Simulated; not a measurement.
# BiTe: alloying with As, part 2 of 3

Aim: let As take some of the Bi sites of BiTe in small ordered cells, and find the energy of mixing, the volume and the gap against composition.

DFT r2SCAN, scalar-relativistic, plane waves, PAW.

## Step 5: 1 of 3 sites taken by As (atoms 1)

File input.yaml:

```yaml
crystal:
  lattice:
    - [0.0, 3.1395059213, -3.1395059213]
    - [6.2790118426, 0.0, 0.0]
    - [-3.1395059213, -6.2790118426, -3.1395059213]
  atoms:
    - { symbol: As, position: [0.0, 0.0, 0.0] }
    - { symbol: Bi, position: [0.3333333333, 0.3333333333, 0.6666666667] }
    - { symbol: Bi, position: [0.6666666667, 0.6666666667, 0.3333333333] }
    - { symbol: Te, position: [0.0, 0.5, 0.0] }
    - { symbol: Te, position: [0.3333333333, 0.8333333333, 0.6666666667] }
    - { symbol: Te, position: [0.6666666667, 0.1666666667, 0.3333333333] }
basis:
  ecutwfc: 500
kpoints:
  mp_grid: { grid: [8, 8, 8] }
hamiltonian:
  xc: r2scan
scf:
  occupations: { method: gaussian, width: 0.1 }
output:
  forces: true
  stress: true
  eigenvalues: true
relax:
  adjacent_minimum: "off"
  f_tol: 0.015
  max_steps: 60
  cell: { stress_tol: 0.15 }
```

The run is started by

```
> dft run input.yaml --threads 1 --pin off --max-ram 2560MiB --backend cpu --events-out ev --progress --plain --runs-dir out
```

Output:

```text
Warning: RAYON_NUM_THREADS=1 ignored (pool sized by the plan → 1); use --threads N
Engine: dft, x86_64-unknown-linux-gnu
Pseudopotentials: kind: paw
Pseudopotential: As, paw, valence charge 15, recommended cutoff 500 eV (meta_gga), As.paw
Pseudopotential: Bi, paw, valence charge 15, recommended cutoff 500 eV (meta_gga), Bi.paw
Pseudopotential: Te, paw, valence charge 16, recommended cutoff 500 eV (meta_gga), Te.paw
Functional definition: r2SCAN
  parameter k0 = 0.174
  parameter k1 = 0.065
  parameter a1 = 4.9479
  exchange = r2scan_x(k0 = k0, k1 = k1, a1 = a1)
  correlation = r2scan_c
Crystal: 6 atoms, lattice volume = 185.667 Å³
Basis set: ecut = 500 eV, 4727 PW (Γ), exchange–correlation on 144×192×240 points (64 copies of the dense FFT grid, shifted against one another)
Bands: 56, of which v1, the nominal top of the filled ones, is band 47 counted from 1 (46 counted from 0)
Symmetry: 8 space group operations
Space group: Immm (ITA 71), of the structure as read, at distance tolerance 5.7e-5 Å
k-points: 95 of 512
Non-local potential: As, projectors of the file, l = 0: 2, l = 1: 2, l = 2: 3, l = 3: 1
Non-local potential: Bi, projectors of the file, l = 0: 2, l = 1: 2, l = 2: 2, l = 3: 2
Non-local potential: Te, projectors of the file, l = 0: 2, l = 1: 2, l = 2: 2, l = 3: 2
PAW form: soft (Blöchl's): semilocal exchange-correlation on the pseudo side does not see the compensation charge
PAW frozen core: As, regenerated for the run's functional (the file was generated under x = pbe(κ = 0.804, μ = 0.2195149727645171), c = pbe(β = 0.06672455060314922))
PAW frozen core: Bi, regenerated for the run's functional (the file was generated under x = pbe(κ = 0.804, μ = 0.2195149727645171), c = pbe(β = 0.06672455060314922))
PAW frozen core: Te, regenerated for the run's functional (the file was generated under x = pbe(κ = 0.804, μ = 0.2195149727645171), c = pbe(β = 0.06672455060314922))
PAW one-centre angular grid: As, 590 points (default); XC on 160 Gauss nodes
PAW one-centre angular grid: Bi, 590 points (default); XC on 160 Gauss nodes
PAW one-centre angular grid: Te, 590 points (default); XC on 160 Gauss nodes
Initial density: superposition of atomic densities (neutral atoms: chi_scale 0, normalization atom), corrected by the library's trained network
Initial wavefunctions: pseudopotential atomic-orbital guess
Functional: x = r2scan, c = r2scan; τ floored in thin density (d = 2e-4 eV/Å³)
SCF iter   1: F=—  HF=-50670.765082 eV  |F-HF|=—  |Δ(HF+E_count)|=         —  Δρ=3.63e-3  dr2=6.38e-2  dr2_τ=1.76e-3  ethr=1.77e-3  ⟨swp⟩=9.1  Hψ=23099  notcnv=0
preconditioner: auto → LDOS  [metal: Δε(μ)=0.021 eV  Ē_g=8.904 eV  σ=0.100 eV  W_gap=0.12  n_scr=38 (ndim 8)  ℏωp=15.7 eV  f_vac=0.010  D(μ)=3.43/eV (n_scr^D=18)  β→1.0]
SCF iter   2: F=—  HF=-50670.783450 eV  |F-HF|=—  |Δ(HF+E_count)|=   1.84e-2  Δρ=1.30e-3  dr2=4.20e-3  dr2_τ=1.85e-4  ethr=6.87e-5  ⟨swp⟩=2.0  Hψ=9788  notcnv=0  defer=262
SCF iter   3: F=—  HF=-50670.782379 eV  |F-HF|=—  |Δ(HF+E_count)|=   1.07e-3  Δρ=6.83e-4  dr2=2.62e-3  dr2_τ=1.01e-5  ethr=4.51e-6  ⟨swp⟩=2.0  Hψ=9489  notcnv=0  defer=262
SCF iter   4: F=—  HF=-50670.781577 eV  |F-HF|=—  |Δ(HF+E_count)|=   8.01e-4  Δρ=2.63e-4  dr2=2.55e-4  dr2_τ=3.10e-6  ethr=2.81e-6  ⟨swp⟩=2.0  Hψ=8013  notcnv=0  defer=262
SCF iter   5: F=—  HF=-50670.781511 eV  |F-HF|=—  |Δ(HF+E_count)|=   6.66e-5  Δρ=5.57e-5  dr2=1.59e-5  dr2_τ=1.00e-7  ethr=2.74e-7  ⟨swp⟩=2.0  Hψ=8054  notcnv=0  defer=262
SCF iter   6: F=—  HF=-50670.781472 eV  |F-HF|=—  |Δ(HF+E_count)|=   3.92e-5  Δρ=1.48e-5  dr2=5.51e-7  dr2_τ=1.05e-8  ethr=1.71e-8  ⟨swp⟩=2.0  Hψ=8055  notcnv=0  defer=262
SCF iter   7: F=-50670.781472 eV  HF=-50670.781472 eV  |F-HF|=4.27e-8  |Δ(HF+E_count)|=   3.22e-7  Δρ=5.09e-6  dr2=6.73e-8  dr2_τ=2.01e-9  ethr=1.08e-10  ⟨swp⟩=11.5  Hψ=28551  notcnv=0
SCF 1 converged in 7 iterations: F = -50670.781472 eV  dr2 = 6.73e-8
relax step   1: F+E_penalty+E_count = -50670.78147181 eV  Δ(F+E_penalty+E_count) = +0.000e0 eV  max|allowed force component| = 4.376e-1 eV/Å  Δτ_max = 0.0000 Å  P = +0.843 GPa  Ω = 185.667 Å³  (7 SCF iters, dr2 threshold 1.00e-7 eV, accepted)
Crystal: 6 atoms, lattice volume = 189.892 Å³
Basis set: ecut = 500 eV, 4855 PW (Γ), exchange–correlation on 144×192×240 points (64 copies of the dense FFT grid, shifted against one another)
Initial density: handed on by an earlier stage of this run
Initial wavefunctions: those handed on with the density
iter 1 solved again at ethr=5.92e-5 eV; its pass at ethr=3.10e-3 eV (dr2=5.51e-2 eV) is discarded
SCF iter   1: F=—  HF=-50669.911753 eV  |F-HF|=—  |Δ(HF+E_count)|=         —  Δρ=4.44e-3  dr2=5.49e-2  dr2_τ=1.14e0  ethr=5.92e-5  ⟨swp⟩=1.2  Hψ=29620  notcnv=0
preconditioner: auto → LDOS  [metal: Δε(μ)=0.013 eV  Ē_g=8.721 eV  σ=0.100 eV  W_gap=0.07  n_scr=38 (ndim 8)  ℏωp=15.5 eV  f_vac=0.015  D(μ)=3.31/eV (n_scr^D=18)  β→1.0]
SCF iter   2: F=—  HF=-50670.920400 eV  |F-HF|=—  |Δ(HF+E_count)|=    1.01e0  Δρ=4.87e-3  dr2=7.73e-2  dr2_τ=7.19e-4  ethr=5.91e-5  ⟨swp⟩=3.1  Hψ=13107  notcnv=0  defer=1
SCF iter   3: F=—  HF=-50670.901242 eV  |F-HF|=—  |Δ(HF+E_count)|=   1.92e-2  Δρ=2.24e-3  dr2=1.76e-2  dr2_τ=5.67e-5  ethr=5.91e-5  ⟨swp⟩=2.0  Hψ=7046  notcnv=0  defer=1
SCF iter   4: F=—  HF=-50670.899023 eV  |F-HF|=—  |Δ(HF+E_count)|=   2.22e-3  Δρ=6.56e-4  dr2=1.47e-3  dr2_τ=1.51e-5  ethr=1.90e-5  ⟨swp⟩=2.1  Hψ=6158  notcnv=0  defer=1
SCF iter   5: F=—  HF=-50670.898934 eV  |F-HF|=—  |Δ(HF+E_count)|=   8.92e-5  Δρ=2.38e-4  dr2=1.27e-4  dr2_τ=2.03e-6  ethr=1.59e-6  ⟨swp⟩=2.0  Hψ=7787  notcnv=0  defer=1
SCF iter   6: F=—  HF=-50670.898890 eV  |F-HF|=—  |Δ(HF+E_count)|=   4.39e-5  Δρ=1.13e-4  dr2=4.02e-5  dr2_τ=4.78e-7  ethr=1.36e-7  ⟨swp⟩=2.0  Hψ=9676  notcnv=0  defer=1
SCF iter   7: F=-50670.898881 eV  HF=-50670.898881 eV  |F-HF|=1.55e-7  |Δ(HF+E_count)|=   8.52e-6  Δρ=1.29e-5  dr2=2.46e-7  dr2_τ=9.24e-9  ethr=6.45e-10  ⟨swp⟩=7.6  Hψ=28988  notcnv=0
SCF 2 converged in 7 iterations: F = -50670.898881 eV  dr2 = 2.46e-7
relax step   2: F+E_penalty+E_count = -50670.89888136 eV  Δ(F+E_penalty+E_count) = -1.174e-1 eV  max|allowed force component| = 4.525e-2 eV/Å  Δτ_max = 0.1911 Å  P = -1.006 GPa  Ω = 189.892 Å³  energy of the carried Pulay correction = -5.824e-4 eV  (7 SCF iters, dr2 threshold 6.00e-7 eV, accepted)
Crystal: 6 atoms, lattice volume = 185.741 Å³
Basis set: ecut = 500 eV, 4679 PW (Γ), exchange–correlation on 144×192×240 points (64 copies of the dense FFT grid, shifted against one another)
iter 1 solved again at ethr=4.09e-6 eV; its pass at ethr=3.10e-3 eV (dr2=3.81e-3 eV) is discarded
SCF iter   1: F=—  HF=-50670.886079 eV  |F-HF|=—  |Δ(HF+E_count)|=         —  Δρ=7.68e-4  dr2=3.69e-3  dr2_τ=1.28e-2  ethr=4.09e-6  ⟨swp⟩=2.2  Hψ=26895  notcnv=0
preconditioner: auto → Kerker (q_TF=auto, 2.431 Å⁻¹)  [metal: Δε(μ)=0.010 eV  Ē_g=8.877 eV  σ=0.100 eV  W_gap=0.06  n_scr=38 (ndim 8)  ℏωp=15.7 eV  f_vac=0.009  D(μ)=3.12/eV (n_scr^D=18)]
SCF iter   2: F=—  HF=-50670.912376 eV  |F-HF|=—  |Δ(HF+E_count)|=   2.63e-2  Δρ=3.74e-4  dr2=4.86e-4  dr2_τ=1.74e-5  ethr=3.97e-6  ⟨swp⟩=2.0  Hψ=7461  notcnv=0
SCF iter   3: F=—  HF=-50670.912360 eV  |F-HF|=—  |Δ(HF+E_count)|=   1.62e-5  Δρ=2.44e-4  dr2=2.17e-4  dr2_τ=1.03e-6  ethr=5.23e-7  ⟨swp⟩=1.0  Hψ=5321  notcnv=0
SCF iter   4: F=—  HF=-50670.912363 eV  |F-HF|=—  |Δ(HF+E_count)|=   3.46e-6  Δρ=6.36e-5  dr2=1.43e-5  dr2_τ=2.49e-7  ethr=2.33e-7  ⟨swp⟩=2.0  Hψ=8304  notcnv=0
SCF iter   5: F=—  HF=-50670.912360 eV  |F-HF|=—  |Δ(HF+E_count)|=   2.97e-6  Δρ=3.33e-5  dr2=4.84e-6  dr2_τ=3.38e-8  ethr=1.54e-8  ⟨swp⟩=2.0  Hψ=8318  notcnv=0
SCF iter   6: F=-50670.912360 eV  HF=-50670.912360 eV  |F-HF|=6.30e-8  |Δ(HF+E_count)|=   2.12e-7  Δρ=1.15e-5  dr2=4.09e-7  dr2_τ=3.68e-9  ethr=6.45e-10  ⟨swp⟩=5.2  Hψ=26643  notcnv=0
SCF 3 converged in 6 iterations: F = -50670.912360 eV  dr2 = 4.09e-7
relax step   3: F+E_penalty+E_count = -50670.91236003 eV  Δ(F+E_penalty+E_count) = -1.348e-2 eV  max|allowed force component| = 1.948e-2 eV/Å  Δτ_max = 0.0073 Å  P = +0.188 GPa  Ω = 185.741 Å³  energy of the carried Pulay correction = -1.035e-5 eV  (6 SCF iters, dr2 threshold 6.00e-7 eV, accepted)
Crystal: 6 atoms, lattice volume = 186.381 Å³
iter 1 solved again at ethr=2.59e-7 eV; its pass at ethr=3.10e-3 eV (dr2=2.41e-4 eV) is discarded
SCF iter   1: F=—  HF=-50670.906834 eV  |F-HF|=—  |Δ(HF+E_count)|=         —  Δρ=3.10e-4  dr2=2.29e-4  dr2_τ=7.18e-3  ethr=2.59e-7  ⟨swp⟩=3.0  Hψ=27214  notcnv=0
preconditioner: auto → LDOS  [metal: Δε(μ)=0.009 eV  Ē_g=8.849 eV  σ=0.100 eV  W_gap=0.05  n_scr=38 (ndim 8)  ℏωp=15.6 eV  f_vac=0.012  D(μ)=3.12/eV (n_scr^D=18)  β→1.0]
SCF iter   2: F=—  HF=-50670.913756 eV  |F-HF|=—  |Δ(HF+E_count)|=   6.92e-3  Δρ=2.97e-4  dr2=3.32e-4  dr2_τ=2.63e-6  ethr=2.46e-7  ⟨swp⟩=3.1  Hψ=10575  notcnv=0
SCF iter   3: F=—  HF=-50670.913671 eV  |F-HF|=—  |Δ(HF+E_count)|=   8.51e-5  Δρ=1.02e-4  dr2=3.60e-5  dr2_τ=4.14e-7  ethr=2.46e-7  ⟨swp⟩=2.0  Hψ=7836  notcnv=0
SCF iter   4: F=—  HF=-50670.913633 eV  |F-HF|=—  |Δ(HF+E_count)|=   3.76e-5  Δρ=2.81e-5  dr2=2.51e-6  dr2_τ=7.65e-8  ethr=3.87e-8  ⟨swp⟩=2.9  Hψ=9413  notcnv=0
SCF iter   5: F=—  HF=-50670.913634 eV  |F-HF|=—  |Δ(HF+E_count)|=   4.49e-7  Δρ=1.42e-5  dr2=4.01e-7  dr2_τ=1.58e-8  ethr=2.70e-9  ⟨swp⟩=2.0  Hψ=9750  notcnv=0
SCF iter   6: F=-50670.913634 eV  HF=-50670.913634 eV  |F-HF|=2.57e-9  |Δ(HF+E_count)|=   6.39e-8  Δρ=5.41e-6  dr2=4.61e-8  dr2_τ=1.37e-9  ethr=2.24e-10  ⟨swp⟩=6.9  Hψ=22547  notcnv=0
SCF 4 converged in 6 iterations: F = -50670.913634 eV  dr2 = 4.61e-8
relax step   4: F+E_penalty+E_count = -50670.91363359 eV  Δ(F+E_penalty+E_count) = -1.274e-3 eV  max|allowed force component| = 6.361e-3 eV/Å  Δτ_max = 0.0112 Å  P = +0.014 GPa  Ω = 186.381 Å³  energy of the carried Pulay correction = -9.931e-5 eV  (6 SCF iters, dr2 threshold 2.08e-7 eV, accepted)
Initial wavefunctions: pseudopotential atomic-orbital guess (no wavefunctions were taken with the density)
iter 1 solved again at ethr=8.24e-8 eV; its pass at ethr=3.10e-3 eV (dr2=7.66e-5 eV) is discarded
SCF iter   1: F=—  HF=-50670.913386 eV  |F-HF|=—  |Δ(HF+E_count)|=         —  Δρ=1.45e-4  dr2=7.33e-7  dr2_τ=1.03e-7  ethr=8.24e-8  ⟨swp⟩=4.5  Hψ=40378  notcnv=0
preconditioner: auto → LDOS  [metal: Δε(μ)=0.008 eV  Ē_g=8.852 eV  σ=0.100 eV  W_gap=0.04  n_scr=38 (ndim 8)  ℏωp=15.6 eV  f_vac=0.012  D(μ)=3.12/eV (n_scr^D=18)  β→1.0]
SCF iter   2: F=—  HF=-50670.913740 eV  |F-HF|=—  |Δ(HF+E_count)|=   3.55e-4  Δρ=3.49e-6  dr2=2.40e-8  dr2_τ=8.42e-10  ethr=7.88e-10  ⟨swp⟩=2.0  Hψ=8815  notcnv=0
SCF iter   3: F=—  HF=-50670.913740 eV  |F-HF|=—  |Δ(HF+E_count)|=   1.28e-9  Δρ=2.40e-6  dr2=1.20e-8  dr2_τ=3.85e-10  ethr=2.58e-11  ⟨swp⟩=2.0  Hψ=9756  notcnv=0
SCF iter   4: F=—  HF=-50670.913740 eV  |F-HF|=—  |Δ(HF+E_count)|=   3.74e-9  Δρ=8.19e-7  dr2=1.39e-9  dr2_τ=8.09e-12  ethr=1.29e-11  ⟨swp⟩=2.0  Hψ=9148  notcnv=0
SCF iter   5: F=-50670.913740 eV  HF=-50670.913740 eV  |F-HF|=8.00e-11  |Δ(HF+E_count)|=  4.07e-10  Δρ=2.27e-7  dr2=9.41e-11  dr2_τ=9.01e-13  ethr=1.00e-12  ⟨swp⟩=7.0  Hψ=22715  notcnv=0
SCF 5 converged in 5 iterations: F = -50670.913740 eV  dr2 = 9.41e-11
relax step   5: F+E_penalty+E_count = -50670.91374041 eV  Δ(F+E_penalty+E_count) = -1.068e-4 eV  max|allowed force component| = 6.341e-3 eV/Å  Δτ_max = 0.0000 Å  P = +0.014 GPa  Ω = 186.381 Å³  stress off target by 8.12e-2 GPa  SCF on the basis re-selected at this cell (its energy is not comparable with the rows above)  (5 SCF iters)
basis re-selected at this cell: Δ(F+E_penalty+E_count) = -1.068e-4 eV, ΔP = +0.000 GPa vs the last step (what re-selecting the basis moved, of the pressure what is left beyond the Pulay correction that the steps carried, after the strain that the cell walked since its last selection, with what the two solves' SCF thresholds leave and, on support functions, any second-order correction that the steps lacked; it is no measure of the basis error at this ecutwfc). This SCF's stress stands 8.12e-2 GPa from its target on what of the cell is left free (relax.cell.stress_tol is 1.50e-1 GPa) and its largest allowed force component is 6.34e-3 eV/Å (relax.f_tol is 1.50e-2 eV/Å): within both
SCF converged after 5 iterations
Free energy (F): -50670.913740 eV
Harris-Foulkes:  -50670.913740 eV  (|F-HF|=8.00e-11)
Internal energy: -50670.898145 eV  (E = F + TS)
E sigma→0 (E₀):  -50670.905943 eV
Entropy (-TS):   -0.015595 eV (-2.599 meV/atom)
Fermi energy:    9.993833 eV
--- Per-component energies (eV) ---
  E_band       = -1270.419738
  E_kinetic    = 1242.069227
  E_local      = -8377.913507  (includes V_loc(G=0)·N_el)
  E_nonlocal   = -478.651418
  E_hartree    = 4285.486970
  E_xc         = -700.096405
  E_vxc        = -731.017912  (∫ρ·V_xc dr)
  E_paw        = -37282.369870  (= ΣΔE_a)
  E_vpaw       = -1542.573970  (= ΣTr[D̂ρ^β])
  E_aug_tail   = -0.000627  (compensation charges beyond the density's cutoff)
  E_vtau       = 46.694543  (kinetic-family band-sum trace: ∫τ·v_τ [+ j·A + Jᵃ·Aᵃ] dr)
  E_ewald      = -9360.570769
  E_core_change = 1.148253  (= ΣΔE_core)
  E_smearing   = -0.015595  (= −TS)
  E_closure    = 0.000000  (closes the sum)
  Σ components = -50670.913740   (vs F -50670.913740, Δ=0.00e0)
--- Forces (eV/Å), atoms counted from 1 ---
  atom   1  As     0.00000000     0.00000000     0.00000000
  atom   2  Bi     0.00000000    -0.00201294    -0.00201294
  atom   3  Bi    -0.00000000     0.00201294     0.00201294
  atom   4  Te     0.00000000    -0.00000000     0.00000000
  atom   5  Te     0.00000000    -0.00634139    -0.00634139
  atom   6  Te    -0.00000000     0.00634139     0.00634139
  max |Σ_I F_I| component: 8.67e-19 eV/Å
--- Stress (GPa, compression-positive) ---
        0.000783       0.000000      -0.000000
        0.000000       0.020413       0.060766
        0.000000       0.060766       0.020413
  P = ⅓ Tr σ = 0.0139 GPa (0.139 kbar)
--- Band table (eV; the first three rows and the last of 95) ---
  k-point 0: bands = ["-28.3367", "-28.3366", "-28.3362", "-28.3361", "-28.3345", "-28.3337", "-28.3316", "-28.3312", "-28.3309", "-28.3307", "-28.2183", "-28.2167", "-28.2087", "-28.2052", "-28.2006", "-26.7917", "-26.7904", "-26.7738", "-26.7661", "-26.7639", "-14.0808", "-14.0697", "-14.0528", "-14.0500", "-14.0457", "-14.0399", "-14.0373", "-14.0373", "-14.0329", "-14.0325", "-4.3736", "-1.9558", "-1.7573", "-1.4024", "-1.3170", "2.0786", "4.4237", "4.5558", "6.3750", "6.7030", "6.7332", "6.8649", "7.1619", "7.2760", "7.3856", "11.1340", "11.3278", "11.3480", "11.7201", "12.1363", "12.3387", "12.4684", "14.0035", "14.4125", "15.1697", "15.2504"]
  k-point 1: bands = ["-28.3367", "-28.3366", "-28.3362", "-28.3360", "-28.3345", "-28.3336", "-28.3316", "-28.3312", "-28.3310", "-28.3306", "-28.2183", "-28.2167", "-28.2087", "-28.2052", "-28.2006", "-26.7917", "-26.7904", "-26.7738", "-26.7661", "-26.7639", "-14.0811", "-14.0694", "-14.0529", "-14.0500", "-14.0455", "-14.0399", "-14.0386", "-14.0359", "-14.0338", "-14.0316", "-4.3273", "-2.2922", "-1.9257", "-1.1193", "-1.0194", "1.9373", "4.1872", "4.8592", "6.1202", "6.3115", "7.0126", "7.1995", "7.2360", "7.4009", "7.4839", "10.4407", "10.7469", "11.9874", "12.0467", "12.1578", "12.1603", "12.4546", "13.8891", "14.1827", "14.4037", "15.2963"]
  k-point 2: bands = ["-28.3367", "-28.3365", "-28.3362", "-28.3360", "-28.3346", "-28.3336", "-28.3316", "-28.3313", "-28.3311", "-28.3305", "-28.2183", "-28.2167", "-28.2087", "-28.2052", "-28.2006", "-26.7917", "-26.7904", "-26.7738", "-26.7661", "-26.7639", "-14.0817", "-14.0688", "-14.0533", "-14.0500", "-14.0452", "-14.0399", "-14.0398", "-14.0348", "-14.0347", "-14.0307", "-4.1892", "-2.7826", "-2.1331", "-0.6740", "-0.5614", "1.5606", "3.9721", "5.2687", "5.8441", "5.9227", "6.9812", "7.3893", "7.5410", "7.8112", "8.0020", "9.7733", "10.0696", "11.3551", "11.4515", "12.2165", "12.9484", "13.0321", "13.4237", "13.6710", "14.3321", "15.3815"]
  k-point 94: bands = ["-28.3369", "-28.3361", "-28.3358", "-28.3349", "-28.3339", "-28.3335", "-28.3316", "-28.3316", "-28.3310", "-28.3306", "-28.2182", "-28.2165", "-28.2090", "-28.2054", "-28.1993", "-26.7925", "-26.7901", "-26.7739", "-26.7661", "-26.7640", "-14.0714", "-14.0692", "-14.0520", "-14.0513", "-14.0482", "-14.0481", "-14.0452", "-14.0432", "-14.0242", "-14.0216", "-2.1578", "-1.9734", "-1.7113", "-1.6727", "-1.5886", "-1.1327", "4.5111", "4.5425", "6.3596", "6.4680", "6.5362", "6.6345", "8.1568", "8.3388", "8.4887", "9.0056", "9.5873", "9.8114", "11.0022", "11.1010", "11.1261", "11.2483", "14.3389", "14.5159", "15.5337", "15.5418"]
--- Relaxed structure (4 steps of the walk, 4 accepted, 1 SCFs on fresh bases) ---
  F+E_penalty+E_count = -50670.91374041 eV   max|allowed force component| = 6.341e-3 eV/Å   (the final SCF, on the basis selected at the relaxed cell)
  cell:  # Å, volume = 186.3808 Å³
    - [-1.5504886528525098e-33, 3.124914469372935, -3.124914469372935]
    - [6.2831490078319785, -2.967664262656019e-33, 1.3331304304900086e-34]
    - [-3.1415745039159892, -6.308763036859745, -3.18384856748681]
  atoms:
    - { symbol: As, position: [-9.496895527754068e-19, -2.3742238819385165e-19, -4.748447763877033e-19] }
    - { symbol: Bi, position: [0.32730250202496214, 0.3273025020249621, 0.6546050040499242] }
    - { symbol: Bi, position: [0.6726974979750381, 0.6726974979750381, 0.3453949959500758] }
    - { symbol: Te, position: [-9.496895527754064e-19, 0.5000000000000001, -4.748447763877031e-19] }
    - { symbol: Te, position: [0.3468625369819146, 0.8468625369819146, 0.693725073963829] }
    - { symbol: Te, position: [0.6531374630180856, 0.1531374630180855, 0.306274926036171] }
```

Run time: 2.6 min. Hardware: 1 thread of AMD EPYC 9R45 (Zen 5), shared host; peak memory 1.5 GiB.

The steps of the relaxation:

| step | energy from step 1 (eV/cell) | largest force component (eV/Å) | pressure (GPa) | volume (Å³) |
| --- | --- | --- | --- | --- |
| 1 | 0.0000 | 0.4376 | 0.84 | 185.67 |
| 2 | -0.1174 | 0.0452 | -1.01 | 189.89 |
| 3 | -0.1309 | 0.0195 | 0.19 | 185.74 |
| 4 | -0.1322 | 0.0064 | 0.01 | 186.38 |
| 5 | -0.1323 | 0.0063 | 0.01 | 186.38 |

Step 1 is the start. Step 5 repeats the geometry before it on a plane-wave basis chosen anew for that cell, so its energy need not be comparable with the rows above.

Lengths and angles in the start's conventional setting:

|  | before | after | change |
| --- | --- | --- | --- |
| a (Å) | 4.440 | 4.419 | -0.5 % |
| b (Å) | 6.279 | 6.283 | +0.1 % |
| c (Å) | 13.320 | 13.425 | +0.8 % |
| volume (Å³/atom) | 30.94 | 31.06 | +0.4 % |
| shortest distance (Å) | 3.140 | 3.018 | -3.9 % |
| space group (0.01 Å) | Immm | Immm | same |

Forces and stress were held to the start's 8 operations: a distortion of lower symmetry was not tested.

(Part 2 of 3 ends here.)
